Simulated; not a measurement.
# Be3RhN2: a trial structure relaxed, part 2 of 2

Aim: relax a trial structure of Be3RhN2 and see where it ends.

DFT PBE, scalar-relativistic, plane waves, PAW. Earlier steps stand in the parts before.

### Step 4. Full relaxation

The end of the coarse run is made exact in the group found at a tolerance of 0.06 Å and reduced to its primitive cell.

Input file input.yaml:

```yaml
crystal:
  lattice:
    - [4.5525612889, 0.0, 0.0]
    - [-2.2762806444, 3.9426337284, 0.0]
    - [0.0, 0.0, 2.6315964275]
  atoms:
    - { symbol: Be, position: [0.5, 0.5, 0.5] }
    - { symbol: Be, position: [0.5, 0.0, 0.5] }
    - { symbol: Be, position: [0.0, 0.5, 0.5] }
    - { symbol: Rh, position: [0.0, 0.0, 0.0], spin: 0.36 }
    - { symbol: "N", position: [0.6666666667, 0.3333333333, 0.0] }
    - { symbol: "N", position: [0.3333333333, 0.6666666667, 0.0] }
basis:
  ecutwfc: 420
kpoints:
  mp_grid: { grid: [12, 12, 14] }
hamiltonian:
  xc: pbe
scf:
  occupations: { method: gaussian, width: 0.1 }
output:
  forces: true
  stress: true
  eigenvalues: true
  populations: true
  write_density: true
  write_potential: true
  elf: true
  volumetric_format: npy
magnetization:
  spin_polarized: true
relax:
  adjacent_minimum: "off"
  f_tol: 0.01
  max_steps: 80
  cell: { stress_tol: 0.05 }
```

On the command line:

```sh
dft run input.yaml --threads 1 --pin off --max-ram 2560MiB --backend cpu --events-out ev --progress --plain --runs-dir out
```

The program printed:

```text
Warning: RAYON_NUM_THREADS=1 ignored (pool sized by the plan → 1); use --threads N
Engine: dft, x86_64-unknown-linux-gnu
Pseudopotentials: kind: paw
Pseudopotential: Be, paw, valence charge 2, recommended cutoff 420 eV (normal), Be.paw
Pseudopotential: Rh, paw, valence charge 17, recommended cutoff 420 eV (normal), Rh.paw
Pseudopotential: N, paw, valence charge 5, recommended cutoff 420 eV (normal), N.paw
Functional definition: PBE
  parameter kappa = 0.804
  parameter beta = 0.06672455060314922
  exchange = pbe_x(kappa = kappa, mu = beta*pi^2/3)
  correlation = pbe_c(beta = beta)
Crystal: 6 atoms, lattice volume = 47.235 Å³
Basis set: ecut = 420 eV, 939 PW (Γ), exchange–correlation on 64×64×36 points (8 copies of the dense FFT grid, shifted against one another)
Bands: 23, of which v1, the nominal top of the filled ones, is band 17 counted from 1 (16 counted from 0)
Symmetry: 24 space group operations
Space group: P6/mmm (ITA 191), of the structure as read, at distance tolerance 3.6e-5 Å
Magnetic group: BNS 191.233 (UNI 1463), of the structure as read, at distance tolerance 3.6e-5 Å
k-points: 152 of 2016
Non-local potential: Be, projectors of the file, l = 0: 2, l = 1: 2, l = 2: 1
Non-local potential: Rh, projectors of the file, l = 0: 3, l = 1: 2, l = 2: 2, l = 3: 1
Non-local potential: N, projectors of the file, l = 0: 2, l = 1: 2, l = 2: 1
PAW form: soft (Blöchl's): semilocal exchange-correlation on the pseudo side does not see the compensation charge
PAW one-centre angular grid: Be, 110 points (default); XC on 64 Gauss nodes
PAW one-centre angular grid: Rh, 590 points (default); XC on 64 Gauss nodes
PAW one-centre angular grid: N, 110 points (default); XC on 64 Gauss nodes
Initial density: superposition of atomic densities (chi_scale 0.1, normalization cell, long waves kept (reshape's long-wave potential 0.12 eV rms))
Starting moments: Σ|m| = 0.36 μB on 1 of 6 sites
Initial wavefunctions: pseudopotential atomic-orbital guess
Functional: x = pbe(κ = 0.804, μ = 0.2195149727645171), c = pbe(β = 0.06672455060314922)
SCF iter   1: F=—  HF=-7449.985657 eV  |F-HF|=—  |Δ(HF+E_count)|=         —  Δρ=3.43e-2 (↑3.43e-2 ↓3.09e-2)  dr2=1.86e0  dr2_m=2.28e-2  M=0.388 μB ∫|m|=0.405 μB  β_m=0.30  ethr=3.10e-3  ⟨swp⟩=5.3  Hψ=33005  notcnv=0  defer=18
Mixer restart at iter 1: flushing history
preconditioner: auto → none  [metal: Δε(μ)=0.002 eV  Ē_g=11.268 eV  σ=0.100 eV  W_gap=0.01  n_scr=8 (ndim 8)  ℏωp=27.0 eV  f_vac=0.000  D(μ)=3.60/eV (n_scr^D=44)  sad-step TF]
SCF iter   2: F=—  HF=-7449.678810 eV  |F-HF|=—  |Δ(HF+E_count)|=   3.07e-1  Δρ=2.18e-2 (↑2.18e-2 ↓1.99e-2)  dr2=5.76e-1  dr2_m=1.33e-2  M=0.384 μB ∫|m|=0.407 μB  β_m=0.49  ethr=3.10e-3  ⟨swp⟩=2.0  Hψ=10492  notcnv=0  defer=292
SCF iter   3: F=—  HF=-7449.563790 eV  |F-HF|=—  |Δ(HF+E_count)|=   1.15e-1  Δρ=6.87e-3 (↑6.87e-3 ↓5.92e-3)  dr2=5.00e-2  dr2_m=1.16e-3  M=0.378 μB ∫|m|=0.412 μB  β_m=0.55  ethr=1.75e-3  ⟨swp⟩=2.8  Hψ=11226  notcnv=0  defer=417
SCF iter   4: F=—  HF=-7449.570802 eV  |F-HF|=—  |Δ(HF+E_count)|=         —  Δρ=5.33e-3 (↑2.01e-3 ↓5.33e-3)  dr2=1.70e-2  dr2_m=4.34e-3  M=0.292 μB ∫|m|=0.329 μB  β_m=0.55  ethr=1.51e-4  ⟨swp⟩=1.2  Hψ=9978  notcnv=0  defer=412
Mixer restart at iter 4: flushing history
SCF iter   5: F=—  HF=-7449.583427 eV  |F-HF|=—  |Δ(HF+E_count)|=   1.26e-2  Δρ=3.74e-3 (↑3.74e-3 ↓2.81e-3)  dr2=3.05e-2  dr2_m=2.08e-4  M=0.316 μB ∫|m|=0.352 μB  β_m=0.42  ethr=5.16e-5  ⟨swp⟩=2.0  Hψ=13055  notcnv=0  defer=416
SCF iter   6: F=—  HF=-7449.576358 eV  |F-HF|=—  |Δ(HF+E_count)|=   7.07e-3  Δρ=2.89e-3 (↑1.68e-3 ↓2.89e-3)  dr2=2.63e-3  dr2_m=1.99e-3  M=0.274 μB ∫|m|=0.310 μB  β_m=0.35  ethr=5.16e-5  ⟨swp⟩=2.2  Hψ=11957  notcnv=0  defer=412
SCF iter   7: F=—  HF=-7449.577757 eV  |F-HF|=—  |Δ(HF+E_count)|=   1.40e-3  Δρ=1.68e-3 (↑1.12e-3 ↓1.68e-3)  dr2=3.52e-4  dr2_m=8.11e-4  M=0.255 μB ∫|m|=0.288 μB  β_m=0.38  ethr=7.98e-6  ⟨swp⟩=2.0  Hψ=9801  notcnv=0  defer=412
SCF iter   8: F=—  HF=-7449.577878 eV  |F-HF|=—  |Δ(HF+E_count)|=   1.22e-4  Δρ=8.46e-4 (↑8.46e-4 ↓5.82e-4)  dr2=2.18e-4  dr2_m=1.91e-4  M=0.212 μB ∫|m|=0.240 μB  β_m=0.61  ethr=1.07e-6  ⟨swp⟩=2.0  Hψ=11931  notcnv=0  defer=412
SCF iter   9: F=—  HF=-7449.578210 eV  |F-HF|=—  |Δ(HF+E_count)|=   3.31e-4  Δρ=4.23e-4 (↑4.23e-4 ↓3.92e-4)  dr2=3.30e-6  dr2_m=7.02e-5  M=0.153 μB ∫|m|=0.173 μB  β_m=0.78  ethr=6.60e-7  ⟨swp⟩=2.0  Hψ=11841  notcnv=0  defer=412
SCF iter  10: F=—  HF=-7449.578290 eV  |F-HF|=—  |Δ(HF+E_count)|=   8.06e-5  Δρ=2.49e-4 (↑2.49e-4 ↓1.73e-4)  dr2=1.44e-5  dr2_m=1.77e-5  M=0.097 μB ∫|m|=0.109 μB  β_m=0.89  ethr=1.00e-8  ⟨swp⟩=3.2  Hψ=15776  notcnv=0  defer=412
SCF iter  11: F=—  HF=-7449.578332 eV  |F-HF|=—  |Δ(HF+E_count)|=   4.21e-5  Δρ=1.12e-4 (↑7.48e-5 ↓1.12e-4)  dr2=1.99e-6  dr2_m=3.59e-6  M=0.036 μB ∫|m|=0.040 μB  β_m=0.92  ethr=1.00e-8  ⟨swp⟩=3.2  Hψ=15570  notcnv=0  defer=412
SCF iter  12: F=—  HF=-7449.578336 eV  |F-HF|=—  |Δ(HF+E_count)|=   3.58e-6  Δρ=4.73e-5 (↑4.73e-5 ↓3.70e-5)  dr2=2.56e-7  dr2_m=7.38e-7  M=0.015 μB ∫|m|=0.017 μB  β_m=0.96  ethr=6.04e-9  ⟨swp⟩=2.6  Hψ=12801  notcnv=0  defer=411
SCF iter  13: F=—  HF=-7449.578337 eV  |F-HF|=—  |Δ(HF+E_count)|=   7.18e-7  Δρ=1.57e-5 (↑1.57e-5 ↓6.97e-6)  dr2=3.55e-7  dr2_m=1.21e-8  M=0.001 μB ∫|m|=0.001 μB  β_m=0.98  ethr=7.77e-10  ⟨swp⟩=3.3  Hψ=15551  notcnv=0  defer=411
SCF iter  14: F=—  HF=-7449.578337 eV  |F-HF|=—  |Δ(HF+E_count)|=   1.76e-8  Δρ=4.91e-6 (↑3.83e-6 ↓4.91e-6)  dr2=2.88e-8  dr2_m=1.31e-9  M=-0.000 μB ∫|m|=0.000 μB  β_m=0.82  ethr=7.77e-10  ⟨swp⟩=2.0  Hψ=11646  notcnv=0  defer=411
SCF iter  15: F=—  HF=-7449.578337 eV  |F-HF|=—  |Δ(HF+E_count)|=   9.56e-9  Δρ=1.84e-6 (↑6.74e-7 ↓1.84e-6)  dr2=1.38e-9  dr2_m=5.41e-10  M=-0.001 μB ∫|m|=0.001 μB  β_m=0.72  ethr=8.74e-11  ⟨swp⟩=2.0  Hψ=11837  notcnv=0  defer=411
SCF iter  16: F=—  HF=-7449.578337 eV  |F-HF|=—  |Δ(HF+E_count)|=  7.86e-10  Δρ=7.37e-7 (↑4.96e-7 ↓7.37e-7)  dr2=2.62e-10  dr2_m=1.34e-10  M=-0.000 μB ∫|m|=0.000 μB  β_m=0.68  ethr=4.18e-12  ⟨swp⟩=2.0  Hψ=12064  notcnv=0  defer=411
SCF iter  17: F=-7449.578337 eV  HF=-7449.578337 eV  |F-HF|=8.19e-12  |Δ(HF+E_count)|=  3.48e-10  Δρ=1.47e-7 (↑6.17e-8 ↓1.47e-7)  dr2=1.14e-11  dr2_m=3.21e-12  M=-0.000 μB ∫|m|=0.000 μB  ethr=1.00e-12  ⟨swp⟩=9.0  Hψ=40313  notcnv=0
WARN: the starting moments were not kept: the SCF closed with an absolute magnetisation of 1.3e-4 μB, where they sum to 0.36 μB in size (1 site). That is at most 0.1 of that sum. Measured as dr2_m measures the in/out step, that magnetisation stands 8.3e-9 eV from none, at or under the dr2_threshold of 1.0e-7 eV: it is no larger than a step whose dr2_m would equal this threshold. The system may hold no moment; this SCF shows only that its start led to no more than that. To try another start: raise the starting moments (crystal.atoms[].spin, magnetization.per_species, magnetization.initial_magnetization, or on a non-collinear deck that types none of these the spinor_matrix: blocks that start its atoms; where the total moment is fixed, keep their sum and leave initial_magnetization as it is; typed ones take the place of any that the run laid by itself, positive ones on a crystal's lanthanoids without a Hubbard term where scf.initial_density.shell_occupations: [] is typed) or, if the notice of its spin-set hold's release reads "site moments contracting" or "site moments show no strong build", lengthen the hold (scf.mixing.spin_hold: { on: { confirm: 4 } }). Each may lead to a state that holds a moment. A second SCF, from the converged charge density, with the starting moments and any scf.initial_density.shell_occupations laid on it anew, would have followed, and was not run: the deck does not ask for one (magnetization.retry_lost_moments is false, the default). To let it run, set magnetization.retry_lost_moments: true and run the deck again, where that key's refused combinations let it; where memory then withholds it, that run's warning says so.
SCF 1 converged in 17 iterations: F = -7449.578337 eV  dr2 = 1.14e-11
relax step   1: F+E_penalty+E_count = -7449.57833657 eV  Δ(F+E_penalty+E_count) = +0.000e0 eV  max|allowed force component| = 1.419e-16 eV/Å  Δτ_max = 0.0000 Å  P = -0.152 GPa  Ω = 47.235 Å³  (17 SCF iters, accepted)
[... 14 lines left out ...]
relax step   2: F+E_penalty+E_count = -7449.57845375 eV  Δ(F+E_penalty+E_count) = -1.172e-4 eV  max|allowed force component| = 4.071e-16 eV/Å  Δτ_max = 0.0000 Å  P = -0.043 GPa  Ω = 47.237 Å³  energy of the carried Pulay correction = +4.431e-6 eV  (6 SCF iters, dr2 threshold 6.00e-7 eV, accepted)
[... 12 lines left out ...]
relax step   3: F+E_penalty+E_count = -7449.57849709 eV  Δ(F+E_penalty+E_count) = -4.334e-5 eV  max|allowed force component| = 2.591e-16 eV/Å  Δτ_max = 0.0000 Å  P = -0.038 GPa  Ω = 47.228 Å³  energy of the carried Pulay correction = +2.568e-5 eV  (6 SCF iters, dr2 threshold 7.52e-8 eV, accepted)
[... 15 lines left out ...]
relax step   4: F+E_penalty+E_count = -7449.57847531 eV  Δ(F+E_penalty+E_count) = +2.178e-5 eV  max|allowed force component| = 1.049e-16 eV/Å  Δτ_max = 0.0000 Å  P = -0.038 GPa  Ω = 47.228 Å³  stress off target by 4.20e-2 GPa  SCF on the basis re-selected at this cell (its energy is not comparable with the rows above)  (10 SCF iters)
basis re-selected at this cell: Δ(F+E_penalty+E_count) = +2.178e-5 eV, ΔP = -0.000 GPa vs the last step (what re-selecting the basis moved, of the pressure what is left beyond the Pulay correction that the steps carried, after the strain that the cell walked since its last selection, with what the two solves' SCF thresholds leave and, on support functions, any second-order correction that the steps lacked; it is no measure of the basis error at this ecutwfc). This SCF's stress stands 4.20e-2 GPa from its target on what of the cell is left free (relax.cell.stress_tol is 5.00e-2 GPa) and its largest allowed force component is 1.05e-16 eV/Å (relax.f_tol is 1.00e-2 eV/Å): within both
SCF converged after 10 iterations
Magnetization: 0.0000 μB (16.5000 up, 16.5000 down)
Absolute magnetization: 0.0000 μB (∫|ρ↑−ρ↓|, with the PAW one-centre terms)
Spin contamination: 0.0000 ħ² per cell (⟨S²⟩ above its minimum at these occupations)
Per-site moments (μB) at R_I (Å): [(-1.1289745656229736e-9, 0.7668905714596835), (-1.128974614383077e-9, 0.7668905714596834), (-1.1289746704836296e-9, 0.7668905714596836), (4.404546462308053e-8, 1.0843681379920465), (1.7540210148961065e-8, 0.7668905714596835), (1.7540210129962327e-8, 0.7668905714596834)]
Free energy (F): -7449.578475 eV
Harris-Foulkes:  -7449.578475 eV  (|F-HF|=1.46e-11)
Internal energy: -7449.561681 eV  (E = F + TS)
E sigma→0 (E₀):  -7449.570078 eV
Entropy (-TS):   -0.016794 eV (-2.799 meV/atom)
Fermi energy:    13.582675 eV
--- Per-component energies (eV) ---
  E_band       = -126.754944
  E_kinetic    = 901.718834
  E_local      = -2590.559668  (includes V_loc(G=0)·N_el)
  E_nonlocal   = 462.284284
  E_hartree    = 955.241355
  E_xc         = -402.297811
  E_vxc        = -495.104301  (∫ρ·V_xc dr)
  E_paw        = -4021.132421  (= ΣΔE_a)
  E_vpaw       = -315.577746  (= ΣTr[D̂ρ^β])
  E_aug_tail   = 0.001137  (compensation charges beyond the density's cutoff)
  E_ewald      = -2754.817391
  E_smearing   = -0.016794  (= −TS)
  E_closure    = -0.000000  (closes the sum)
  Σ components = -7449.578475   (vs F -7449.578475, Δ=0.00e0)
--- Forces (eV/Å), atoms counted from 1 ---
  atom   1  Be     0.00000000    -0.00000000     0.00000000
  atom   2  Be     0.00000000     0.00000000     0.00000000
  atom   3  Be    -0.00000000     0.00000000     0.00000000
  atom   4  Rh     0.00000000     0.00000000     0.00000000
  atom   5  N      0.00000000    -0.00000000     0.00000000
  atom   6  N     -0.00000000     0.00000000    -0.00000000
  max |Σ_I F_I| component: 7.40e-17 eV/Å
--- Stress (GPa, compression-positive) ---
       -0.035912      -0.000000       0.000000
       -0.000000      -0.035912       0.000000
        0.000000       0.000000      -0.041990
  P = ⅓ Tr σ = -0.0379 GPa (-0.379 kbar)
--- Band table (eV; the first three rows and the last of 304) ---
  k-point 0 ↑: bands = ["-64.4562", "-32.3464", "-32.3464", "-32.2753", "-3.9154", "-1.7220", "6.2802", "6.2802", "8.4764", "8.4764", "8.8608", "10.5448", "12.7381", "12.9557", "13.0579", "13.0579", "13.4621", "13.4621", "17.1020", "17.1020", "20.5253", "22.4938", "24.1031"]
  k-point 1 ↑: bands = ["-64.4537", "-32.3437", "-32.3437", "-32.3003", "-3.8566", "-1.6462", "6.3132", "6.3132", "8.5230", "8.5230", "8.9099", "10.3252", "12.2366", "12.8738", "12.8738", "13.0501", "13.4686", "13.4686", "17.3032", "17.3032", "21.0717", "22.8874", "23.4256"]
  k-point 2 ↑: bands = ["-64.4466", "-32.3703", "-32.3362", "-32.3362", "-3.6850", "-1.4222", "6.4073", "6.4073", "8.6020", "8.6508", "8.6508", "10.2959", "11.0486", "12.4472", "12.4472", "13.2785", "13.4873", "13.4873", "17.7812", "17.7812", "22.2440", "22.2440", "22.3755"]
  k-point 151 ↓: bands = ["-64.4046", "-32.7696", "-32.2930", "-32.2930", "-1.0887", "-1.0887", "5.0642", "5.0642", "6.6545", "9.7511", "9.7511", "9.9793", "9.9793", "11.5739", "12.4292", "12.4292", "12.8503", "14.0972", "18.7983", "18.7983", "21.1103", "23.2307", "23.6691"]
--- Relaxed structure (3 steps of the walk, 3 accepted, 1 SCFs on fresh bases) ---
  F+E_penalty+E_count = -7449.57847531 eV   max|allowed force component| = 1.049e-16 eV/Å   (the final SCF, on the basis selected at the relaxed cell)
  cell:  # Å, volume = 47.2277 Å³
    - [4.554667677658812, -2.8880823046582697e-11, 0.0]
    - [-2.277333838804394, 3.944457914662844, 0.0]
    - [0.0, 0.0, 2.628771243617082]
  atoms:
    - { symbol: Be, position: [0.4999999999999999, 0.5, 0.5] }
    - { symbol: Be, position: [0.49999999999999994, -8.077935669463161e-28, 0.5] }
    - { symbol: Be, position: [0.0, 0.5000000000000001, 0.5] }
    - { symbol: Rh, position: [3.2147188559952645e-35, -5.2580324108334366e-36, 0.0] }
    - { symbol: N, position: [0.6666666666666666, 0.33333333333333337, 0.0] }
    - { symbol: N, position: [0.33333333333333326, 0.6666666666666669, 0.0] }
--- Löwdin populations: 6 sites ---
  site symbol       q [e]    m [muB]
     0     Be      0.5610    -0.0000
     1     Be      0.5610    -0.0000
     2     Be      0.5610    -0.0000
     3     Rh     17.1864     0.0000
     4      N      6.5303     0.0000
     5      N      6.5303     0.0000
  spilling = 0.032421 (of n_electrons = 33.000000)
```

Wall time 78 s (1 thread of AMD EPYC 7B13 (Zen 3), shared host); peak memory 0.62 GiB.

The steps of the relaxation:

```
step  E - E(step 1) (eV/cell)  largest force component (eV/Å)  pressure (GPa)  volume (Å³)
   1                   0.0000                          0.0000           -0.15        47.23
   2                  -0.0001                          0.0000           -0.04        47.24
   3                  -0.0002                          0.0000           -0.04        47.23
   4                  -0.0001                          0.0000           -0.04        47.23
```

Step 1 is the start. Step 4 repeats the geometry before it on a plane-wave basis chosen anew for that cell, so its energy need not be comparable with the rows above.

|  | before | after | change |
| --- | --- | --- | --- |
| a (Å) | 4.553 | 4.555 | 0.0 % |
| b (Å) | 4.553 | 4.555 | 0.0 % |
| c (Å) | 2.632 | 2.629 | -0.1 % |
| volume (Å³/atom) | 7.87 | 7.87 | 0.0 % |
| shortest distance (Å) | 1.860 | 1.859 | 0.0 % |
| space group (0.01 Å) | P6/mmm | P6/mmm | same |

Forces and stress were held to the start's 24 operations: a distortion of lower symmetry was not tested.

Per atom:

```
atom  Löwdin electrons
 Be1              0.56
 Be2              0.56
 Be3              0.56
 Rh4             17.19
  N5              6.53
  N6              6.53
```

The Löwdin counts miss 1.07 of the 33 electrons, which the atomic orbitals do not span, so they are no charges.

Density in a lattice plane of the grid's cell (edges 4.55 and 4.55 Å, at 0.000 of the third edge), which holds Rh and N.

Ten even steps from ' ' (0.19 e/Å³) to '@' (15.17 e/Å³):
```
%%**==..                                ::==##%%
++--..                                ..::==++**
::..                                    ..::----
                  ....                    ......
              ..........                        
            ..::::::....                        
          ....::::::..                          
          ....::....                            
          ........                              
                                                
                                ........        
                              ....::....        
                            ..::::::....        
                          ....::::::..          
                          ..........            
  ......                    ....                
::----::..                                    ..
++**++==::..                                ..--
%%%%##==::                                ..==**
@@%%**--..                              ..--**%%
```
Columns run along the first of these edges and rows up along the second, over one cell in 24 and 20 even steps from the bottom left corner. Atoms in the plane (fractional): Rh at (0.00, 1.00), N at (0.67, 0.33), N at (0.33, 0.67).

ELF in the same plane.

Values, 12 rows by 12 columns:
```
0.75 0.60 0.22 0.14 0.28 0.43 0.43 0.28 0.13 0.23 0.60 0.75
0.49 0.22 0.14 0.44 0.72 0.77 0.73 0.43 0.13 0.22 0.49 0.60
0.16 0.14 0.44 0.75 0.54 0.58 0.76 0.44 0.13 0.15 0.22 0.23
0.13 0.28 0.72 0.54 0.09 0.55 0.71 0.30 0.13 0.13 0.13 0.13
0.14 0.43 0.77 0.58 0.55 0.74 0.44 0.17 0.30 0.44 0.43 0.28
0.14 0.43 0.73 0.76 0.71 0.44 0.19 0.44 0.71 0.76 0.73 0.43
0.14 0.28 0.43 0.44 0.30 0.17 0.44 0.74 0.55 0.58 0.77 0.43
0.13 0.13 0.13 0.13 0.13 0.30 0.71 0.55 0.09 0.54 0.72 0.28
0.16 0.23 0.22 0.15 0.13 0.44 0.76 0.58 0.54 0.75 0.44 0.14
0.49 0.60 0.49 0.22 0.13 0.43 0.73 0.77 0.72 0.44 0.14 0.22
0.75 0.75 0.60 0.23 0.13 0.28 0.43 0.43 0.28 0.14 0.22 0.60
0.78 0.75 0.49 0.16 0.13 0.14 0.14 0.14 0.13 0.16 0.49 0.75
```
Columns run along the first of these edges and rows up along the second, over one cell in 12 and 12 even steps from the bottom left corner. Atoms in the plane (fractional): Rh at (0.00, 1.00), N at (0.67, 0.33), N at (0.33, 0.67).

Both are smooth fields of the valence electrons: close to the nuclei they are not physical.

Maxima of ELF outside the ion cores: 0.84 on the N–Be line, 0.7 Å from N.

### Step 5. Summary of results

This closing draws on all 2 parts. Changes of volume or cell count from the first structure of part 1.

| quantity | value |
| --- | --- |
| symmetry at the end (tolerance 0.05 Å) | space group P6/mmm (No. 191) |
| conventional cell | a = 4.555 Å, b = 4.555 Å, c = 2.629 Å, α = 90.00°, β = 90.00°, γ = 120.00° |
| volume | 7.87 Å³/atom |
| energy over the elements (uncorrected; H, N, O, F and Cl as molecules) | -0.06 eV/atom |
| gap on the mesh | none (metal) |

What this shows: The space group P6/mmm (No. 191) is kept, and the volume per atom shrinks by 4.3 % from the first guess. It lies below the elements, which doesn't yet make it stable: competing phases were not computed in this session. No finished test with a distortion of lower symmetry is shown, so the end may be a saddle point. Other magnetic orders were not searched.
